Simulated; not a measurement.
**W: a line through a two-coordinate scan**

One line of a two-coordinate grid on W (Fm-3m, No. 225; 2 atoms in the cell): amplitude of mode 4 (104 cm⁻¹) is varied, at amplitude of mode 6 (218 cm⁻¹) = −0.041 Å.

Method: DFT PBEsol, scalar-relativistic, plane waves, PAW.

9 further runs of the same task are left out: 1 that didn't finish, 8 set aside as unsound or not needed. Runs told in other sessions of the task aren't counted.

**1. The starting structure**

Symmetry: Fm-3m, No. 225, cubic system. The conventional cell has a = 3.998 Å, b = 3.998 Å, c = 3.998 Å, α = 90.00°, β = 90.00°, γ = 90.00°. Around W (site symmetry m-3m) lie 12 W at 2.83 Å.

Structure file:

```cif
data_structure
_symmetry_space_group_name_H-M 'Fm-3m'
_symmetry_Int_Tables_number 225
_cell_length_a 3.9983
_cell_length_b 3.9983
_cell_length_c 3.9983
_cell_angle_alpha 90.000
_cell_angle_beta 90.000
_cell_angle_gamma 90.000
_cell_volume 63.92
loop_
_atom_site_label
_atom_site_type_symbol
_atom_site_symmetry_multiplicity
_atom_site_Wyckoff_symbol
_atom_site_fract_x
_atom_site_fract_y
_atom_site_fract_z
_atom_site_occupancy
W1 W 4 a 0.00000 0.00000 0.00000 1
```

It is the result of an earlier relaxation at this level (volume 15.98 Å³/atom; gap on the mesh: none (metal)).

**2. What is varied**

The energy is mapped over two normal modes frozen in (zone-centre modes of the cell shown, which folds in the wave vector (0, 1/2, 1/2) of the primitive cell).

First coordinate, amplitude of mode 4 (104 cm⁻¹), largest displacement: 11 values from −0.202 Å. Second coordinate, amplitude of mode 6 (218 cm⁻¹), largest displacement: 11 values from −0.068 Å.

Nothing else is relaxed (the cell and all other modes fixed). Energies count from the relaxed high-symmetry cell. Points are written as (first, second).

The modes come from a phonon run on the reference cell, made beforehand.

Displacement patterns for an amplitude of 1 (Å):

```
atom     x1      y1     z1      x2     y2     z2
  W1  0.000   1.000  0.000   1.000  0.000  0.000
  W2  0.000  -1.000  0.000  -1.000  0.000  0.000
```

**3. The run at (−0.202 Å, −0.041 Å)**

Input file input.yaml:

```yaml
crystal:
  lattice:
    - [0.0, -1.9991269216, -1.9991269216]
    - [0.0, 1.9991269216, -1.9991269216]
    - [3.9982538432, 0.0, 0.0]
  atoms:
    - { symbol: W, position: [0.5505220549, 0.4494779451, 0.4897955454] }
    - { symbol: W, position: [-0.0505220549, 0.0505220549, 0.0102044546] }
basis:
  ecutwfc: 420
kpoints:
  mp_grid: { grid: [16, 16, 12] }
hamiltonian:
  xc: pbesol
  pseudopotentials: { kind: paw, paw: { folder: soft_1 } }
scf:
  occupations: { method: gaussian, width: 0.15 }
output:
  forces: true
  stress: true
  eigenvalues: true
```

Run with:

```
dft run input.yaml --threads 2 --pin off --max-ram 4096MiB --backend cpu --events-out ev --progress --plain --runs-dir out
```

Log, cut to the lines that bear on the results:

```text
Warning: <dir> the record states the generating functional pbe (its physics header spells it `PBE`), which answers neither for hamiltonian.xc's functional nor for the pbesol family's — results may be inconsistent (PPs are generated against a specific XC)
Warning: RAYON_NUM_THREADS=2 ignored (pool sized by the plan → 2); use --threads N
[...]
Pseudopotentials: kind: paw
Pseudopotential: W, paw, valence charge 14, recommended cutoff 420 eV (normal), <dir>
Functional definition: PBEsol
[...]
Crystal: 2 atoms, lattice volume = 31.958 Å³
Basis set: ecut = 420 eV, 633 PW (Γ), exchange–correlation on 40×40×54 points (8 copies of the dense FFT grid, shifted against one another)
Bands: 18, of which v1, the nominal top of the filled ones, is band 14 counted from 1 (13 counted from 0)
Symmetry: 4 space group operations
Space group: C2/m (ITA 12), of the structure as read, at distance tolerance 3.2e-5 Å
k-points: 826 of 3072
[...]
SCF iter   1: F=—  HF=-20514.271695 eV  |F-HF|=—  |Δ(HF+E_count)|=         —  Δρ=6.21e-2  dr2=1.09e0  ethr=3.10e-3  ⟨swp⟩=4.9  Hψ=59344  notcnv=0
[...]
SCF iter   7: F=-20513.845085 eV  HF=-20513.845085 eV  |F-HF|=1.49e-8  |Δ(HF+E_count)|=   1.17e-6  Δρ=1.41e-5  dr2=4.36e-8  ethr=3.57e-10  ⟨swp⟩=3.2  Hψ=61721  notcnv=0
the search or the solves at the SCF's close seem to have found levels that the self-consistency loop had missed (the run counts 3). By its estimate they hold under 1e-12 electrons; where the run keeps them, the occupations were computed again with them
[...]
SCF converged after 7 iterations
Free energy (F): -20513.845085 eV
[...]
E sigma→0 (E₀):  -20513.835377 eV
Entropy (-TS):   -0.019415 eV (-9.707 meV/atom)
Fermi energy:    21.651227 eV
[...]
--- Forces (eV/Å), atoms counted from 1 ---
  atom   1  W      0.93774428     1.59227526     0.00000000
  atom   2  W     -0.93774428    -1.59227526     0.00000000
[...]
--- Stress (GPa, compression-positive) ---
       16.104263      -2.284003       0.000000
       -2.284003       2.114085       0.000000
        0.000000       0.000000      12.460377
  P = ⅓ Tr σ = 10.2262 GPa (102.262 kbar)
--- Band table (eV; the first three rows and the last of 826) ---
  k-point 0: bands = ["-51.8837", "-51.6581", "-16.8252", "-15.9830", "-15.9016", "-15.5731", "-15.4453", "-15.2501", "12.4846", "15.9628", "17.0827", "20.3555", "20.8886", "21.5493", "23.4485", "24.7100", "25.1800", "25.9863"]
[...]
```

It took 26 s on 2 threads of Arm Neoverse N1, shared host; peak memory 0.62 GiB.

On the map this point reads 341 meV.

**4. Variant: mp_grid.grid [8, 8, 6], n_extra_bands 32, ecutwfc left out**

input.yaml: that of step 3 with these lines changed.

```diff
@@ -8,6 +8,4 @@
     - { symbol: W, position: [-0.0505220549, 0.0505220549, 0.0102044546] }
-basis:
-  ecutwfc: 420
 kpoints:
-  mp_grid: { grid: [16, 16, 12] }
+  mp_grid: { grid: [8, 8, 6] }
 hamiltonian:
@@ -17,5 +15,6 @@
   occupations: { method: gaussian, width: 0.15 }
+  n_extra_bands: 32
 output:
   forces: true
+  eigenvalues: true
   stress: true
-  eigenvalues: true
```

Run with:

```
dft run input.yaml --threads 2 --pin off --max-ram 4096MiB --backend cpu --events-out ev --progress --plain --runs-dir out
```

Log, cut to the lines that bear on the results:

```text
Warning: <dir> the record states the generating functional pbe (its physics header spells it `PBE`), which answers neither for hamiltonian.xc's functional nor for the pbesol family's — results may be inconsistent (PPs are generated against a specific XC)
Warning: RAYON_NUM_THREADS=2 ignored (pool sized by the plan → 2); use --threads N
scf.n_extra_bands = 32 over 14 filled bands (N_el = 28.0): the run solves 46 bands
[...]
[... 3 set-up lines as earlier in the session ...]
[...]
Crystal: 2 atoms, lattice volume = 31.958 Å³
Basis set: ecut = 420 eV, 633 PW (Γ), exchange–correlation on 40×40×54 points (8 copies of the dense FFT grid, shifted against one another)
Bands: 46, of which v1, the nominal top of the filled ones, is band 14 counted from 1 (13 counted from 0)
[... 2 set-up lines as earlier in the session ...]
k-points: 114 of 384
[...]
SCF iter   1: F=—  HF=-20514.287412 eV  |F-HF|=—  |Δ(HF+E_count)|=         —  Δρ=6.20e-2  dr2=1.09e0  ethr=3.10e-3  ⟨swp⟩=5.1  Hψ=20760  notcnv=0  defer=1060
[...]
SCF iter   7: F=-20513.859929 eV  HF=-20513.859929 eV  |F-HF|=5.42e-9  |Δ(HF+E_count)|=   1.00e-7  Δρ=1.22e-5  dr2=8.82e-9  ethr=3.57e-10  ⟨swp⟩=10.0  Hψ=29942  notcnv=0
[...]
SCF converged after 7 iterations
Free energy (F): -20513.859929 eV
[...]
E sigma→0 (E₀):  -20513.851636 eV
Entropy (-TS):   -0.016586 eV (-8.293 meV/atom)
Fermi energy:    21.674990 eV
[...]
--- Forces (eV/Å), atoms counted from 1 ---
  atom   1  W      0.96306480     1.65747074     0.00000000
  atom   2  W     -0.96306480    -1.65747074     0.00000000
[...]
--- Stress (GPa, compression-positive) ---
       16.496177      -2.756737       0.000000
       -2.756737       1.747846       0.000000
        0.000000       0.000000      12.150095
  P = ⅓ Tr σ = 10.1314 GPa (101.314 kbar)
--- Band table (eV; the first three rows and the last of 114) ---
[...]
```

Wall time 5.4 s (2 threads of Arm Neoverse N1, shared host); peak memory 0.37 GiB.

```
    run     ending  energy change  pressure (GPa)  gap (eV)  force (eV/Å)  cycles   time
 step 3  converged              0            10.2      0.00          1.85       7   26 s
variant  converged  -7.4 meV/atom            10.1      0.00          1.92       7  5.4 s
```

Changing the k-point mesh and band count moves the energy by -7.4 meV/atom, and the largest force goes from 1.85 to 1.92 eV/Å. Sampling errors of the energy have no fixed sign. The other settings changed steer the path, not the converged energy, so the shift is the mesh's. Cost: 5.4 s against 26 s. The variant is not converged in its settings.

**5. Grid point (−0.162 Å, −0.041 Å)**

input.yaml: that of step 3 with these lines changed.

```diff
@@ -6,4 +6,4 @@
   atoms:
-    - { symbol: W, position: [0.5505220549, 0.4494779451, 0.4897955454] }
-    - { symbol: W, position: [-0.0505220549, 0.0505220549, 0.0102044546] }
+    - { symbol: W, position: [0.5404176439, 0.4595823561, 0.4897955454] }
+    - { symbol: W, position: [-0.0404176439, 0.0404176439, 0.0102044546] }
 basis:
```

Run with:

```
dft run input.yaml --threads 2 --pin off --max-ram 4096MiB --backend cpu --events-out ev --progress --plain --runs-dir out
```

Log, cut to the lines that bear on the results:

```text
[...]
SCF converged after 7 iterations
Free energy (F): -20513.955091 eV
[...]
E sigma→0 (E₀):  -20513.943503 eV
Entropy (-TS):   -0.023176 eV (-11.588 meV/atom)
Fermi energy:    21.628513 eV
[...]
--- Forces (eV/Å), atoms counted from 1 ---
  atom   1  W      0.97114430     1.15622609     0.00000000
  atom   2  W     -0.97114430    -1.15622609     0.00000000
[...]
--- Stress (GPa, compression-positive) ---
        9.943838      -3.396149       0.000000
       -3.396149       0.813386       0.000000
        0.000000       0.000000       9.985624
  P = ⅓ Tr σ = 6.9143 GPa (69.143 kbar)
--- Band table (eV; the first three rows and the last of 826) ---
  k-point 0: bands = ["-51.9089", "-51.7059", "-16.7895", "-15.9934", "-15.9431", "-15.5639", "-15.4819", "-15.3523", "12.4671", "15.9287", "17.0011", "20.5534", "20.9061", "21.3568", "23.6431", "24.5322", "25.1350", "26.4382"]
[...]
```

Wall time 26 s (2 threads of Arm Neoverse N1, shared host); peak memory 0.62 GiB.

Energy on the map's scale: 231 meV.

**6. Point (−0.121 Å, −0.041 Å)**

input.yaml: that of step 5 with these lines changed.

```diff
@@ -6,4 +6,4 @@
   atoms:
-    - { symbol: W, position: [0.5404176439, 0.4595823561, 0.4897955454] }
-    - { symbol: W, position: [-0.0404176439, 0.0404176439, 0.0102044546] }
+    - { symbol: W, position: [0.5303132329, 0.4696867671, 0.4897955454] }
+    - { symbol: W, position: [-0.0303132329, 0.0303132329, 0.0102044546] }
 basis:
```

Run with:

```
dft run input.yaml --threads 2 --pin off --max-ram 4096MiB --backend cpu --events-out ev --progress --plain --runs-dir out
```

Log, cut to the lines that bear on the results:

```text
Warning: <dir> the record states the generating functional pbe (its physics header spells it `PBE`), which answers neither for hamiltonian.xc's functional nor for the pbesol family's — results may be inconsistent (PPs are generated against a specific XC)
Warning: RAYON_NUM_THREADS=2 ignored (pool sized by the plan → 2); use --threads N
[...]
[... 3 set-up lines as earlier in the session ...]
[...]
Crystal: 2 atoms, lattice volume = 31.958 Å³
Basis set: ecut = 420 eV, 633 PW (Γ), exchange–correlation on 40×40×54 points (8 copies of the dense FFT grid, shifted against one another)
Bands: 18, of which v1, the nominal top of the filled ones, is band 14 counted from 1 (13 counted from 0)
[... 2 set-up lines as earlier in the session ...]
k-points: 826 of 3072
[...]
SCF iter   1: F=—  HF=-20514.451142 eV  |F-HF|=—  |Δ(HF+E_count)|=         —  Δρ=5.95e-2  dr2=1.05e0  ethr=3.10e-3  ⟨swp⟩=4.9  Hψ=59069  notcnv=0
[...]
SCF iter   7: F=-20514.035013 eV  HF=-20514.035013 eV  |F-HF|=1.16e-8  |Δ(HF+E_count)|=   8.76e-7  Δρ=1.16e-5  dr2=3.20e-8  ethr=3.57e-10  ⟨swp⟩=3.4  Hψ=62639  notcnv=0
[...]
SCF converged after 7 iterations
Free energy (F): -20514.035013 eV
[...]
E sigma→0 (E₀):  -20514.022724 eV
Entropy (-TS):   -0.024578 eV (-12.289 meV/atom)
Fermi energy:    21.607028 eV
[...]
--- Forces (eV/Å), atoms counted from 1 ---
  atom   1  W      1.04605782     0.83267398     0.00000000
  atom   2  W     -1.04605782    -0.83267398     0.00000000
[...]
--- Stress (GPa, compression-positive) ---
        4.978891      -3.579884       0.000000
       -3.579884       0.603334       0.000000
        0.000000       0.000000       7.220741
  P = ⅓ Tr σ = 4.2677 GPa (42.677 kbar)
--- Band table (eV; the first three rows and the last of 826) ---
  k-point 0: bands = ["-51.9304", "-51.7442", "-16.7663", "-16.0020", "-15.9752", "-15.5564", "-15.5135", "-15.4328", "12.4532", "15.9046", "16.9369", "20.7165", "20.9284", "21.2073", "23.7953", "24.3789", "25.1127", "26.5796"]
[...]
```

Wall time 20 s (2 threads of Arm Neoverse N1, shared host); peak memory 0.62 GiB.

That is 151 meV from the zero.

**7. Point (−0.081 Å, −0.041 Å)**

input.yaml: that of step 6 with these lines changed.

```diff
@@ -6,4 +6,4 @@
   atoms:
-    - { symbol: W, position: [0.5303132329, 0.4696867671, 0.4897955454] }
-    - { symbol: W, position: [-0.0303132329, 0.0303132329, 0.0102044546] }
+    - { symbol: W, position: [0.5202088219, 0.4797911781, 0.4897955454] }
+    - { symbol: W, position: [-0.0202088219, 0.0202088219, 0.0102044546] }
 basis:
```

Run with:

```
dft run input.yaml --threads 2 --pin off --max-ram 4096MiB --backend cpu --events-out ev --progress --plain --runs-dir out
```

Log, cut to the lines that bear on the results:

```text
[...]
SCF converged after 7 iterations
Free energy (F): -20514.090349 eV
[...]
E sigma→0 (E₀):  -20514.077627 eV
Entropy (-TS):   -0.025445 eV (-12.723 meV/atom)
Fermi energy:    21.597415 eV
[...]
--- Forces (eV/Å), atoms counted from 1 ---
  atom   1  W      1.15315309     0.54163655     0.00000000
  atom   2  W     -1.15315309    -0.54163655     0.00000000
[...]
--- Stress (GPa, compression-positive) ---
        1.440995      -2.816005       0.000000
       -2.816005       1.021717       0.000000
        0.000000       0.000000       4.634350
  P = ⅓ Tr σ = 2.3657 GPa (23.657 kbar)
--- Band table (eV; the first three rows and the last of 826) ---
  k-point 0: bands = ["-51.9460", "-51.7713", "-16.7503", "-16.0088", "-15.9972", "-15.5501", "-15.5365", "-15.4905", "12.4431", "15.8893", "16.8905", "20.8404", "20.9497", "21.0997", "23.9012", "24.2652", "25.1054", "26.6935"]
[...]
```

Wall time 20 s (2 threads of Arm Neoverse N1, shared host); peak memory 0.62 GiB.

That is 96 meV from the zero.

**8. Grid point (−0.040 Å, −0.041 Å)**

input.yaml: that of step 7 with these lines changed.

```diff
@@ -6,4 +6,4 @@
   atoms:
-    - { symbol: W, position: [0.5202088219, 0.4797911781, 0.4897955454] }
-    - { symbol: W, position: [-0.0202088219, 0.0202088219, 0.0102044546] }
+    - { symbol: W, position: [0.510104411, 0.489895589, 0.4897955454] }
+    - { symbol: W, position: [-0.010104411, 0.010104411, 0.0102044546] }
 basis:
```

Run with:

```
dft run input.yaml --threads 2 --pin off --max-ram 4096MiB --backend cpu --events-out ev --progress --plain --runs-dir out
```

Log, cut to the lines that bear on the results:

```text
[...]
SCF converged after 7 iterations
Free energy (F): -20514.123189 eV
[...]
E sigma→0 (E₀):  -20514.109662 eV
Entropy (-TS):   -0.027053 eV (-13.527 meV/atom)
Fermi energy:    21.591490 eV
[...]
--- Forces (eV/Å), atoms counted from 1 ---
  atom   1  W      1.23319850     0.27196585     0.00000000
  atom   2  W     -1.23319850    -0.27196585     0.00000000
[...]
--- Stress (GPa, compression-positive) ---
       -0.714899      -1.508029       0.000000
       -1.508028       1.712631       0.000000
        0.000000       0.000000       2.702561
  P = ⅓ Tr σ = 1.2334 GPa (12.334 kbar)
--- Band table (eV; the first three rows and the last of 826) ---
  k-point 0: bands = ["-51.9557", "-51.7877", "-16.7417", "-16.0130", "-16.0102", "-15.5485", "-15.5461", "-15.5278", "12.4370", "15.8808", "16.8625", "20.9240", "20.9645", "21.0284", "23.9571", "24.2013", "25.1049", "26.7689"]
[...]
```

Run time: 20 s. Hardware: 2 threads of Arm Neoverse N1, shared host; peak memory 0.62 GiB.

On the map this point reads 63 meV.

[end of part 1 of 2]
